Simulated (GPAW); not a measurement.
Runs of GPAW 26.7.0 on VGe3. The structure is cubic, space group Pm-3n (No. 223). The conventional cell has a = 4.768 Å, b = 4.768 Å, c = 4.768 Å, α = 90.00°, β = 90.00°, γ = 90.00°. Ge (site symmetry -4m2) is surrounded by 2 Ge at 2.38 Å and 4 V at 2.67 Å. V (site symmetry m-3) has 12 Ge at 2.67 Å as nearest neighbours. 

| task | cell | k mesh | optimizer | fmax | max steps | target pressure | convergence | gap on the mesh (eV) | pressure (GPa) | moment (μB) |
| --- | --- | --- | --- | --- | --- | --- | --- | --- | --- | --- |
| relaxation of cell and atoms | relaxed to 30 GPa | 4 × 4 × 4 | BFGS | 0.02 eV/Å | 60 | 30 GPa | density=1e-05 forces=0.0001 | none | 30.1 | (a) |
| single point | as given | 6 × 6 × 6 | - | - | - | - | - | none | 23.2 | 2.52 |
| relaxation of cell and atoms | relaxed to 2 GPa | 4 × 4 × 4 | BFGS | 0.02 eV/Å | 60 | 2 GPa | density=1e-05 forces=0.0001 | none | 2.1 | 2.67 |
| relaxation of cell and atoms | relaxed | 4 × 4 × 4 | BFGS | 0.02 eV/Å | 60 | - | density=1e-05 forces=0.0001 | none | 0.1 | 2.73 |
| relaxation of cell and atoms | relaxed to 5 GPa | 4 × 4 × 4 | BFGS | 0.02 eV/Å | 60 | 5 GPa | density=1e-05 forces=0.0001 | none | 5.0 | (b) |

Alike in all rows: level PBEsol; potentials or basis PAW data sets generated in the run's folder for this functional, pw; spin collinear, ferromagnetic start; cutoff (eV) 600; smearing fermi-dirac 0.05 eV.

Problem. Estimate the missing entries.

Solution. (a) 2.44; (b) 2.61.

Caveats: each step starts from the last one's moments, so a moment once lost doesn't come back (some runs); the real-space grid changes only in steps as the cell moves (some runs).

A k mesh can miss the band edges, and the runs leave out spin-orbit coupling on Ge.

A gap of «none» marks a metal or a gap under the smearing width.

Wall time of the runs with 8 atoms in the input: PBEsol single point, 3.7 min; PBEsol cell relaxation (4 runs), 4.9 to 9 min each. They ran on one thread of Arm Neoverse V1. This isn't a like-for-like benchmark. The hosts were shared with other jobs, which can slow a run.
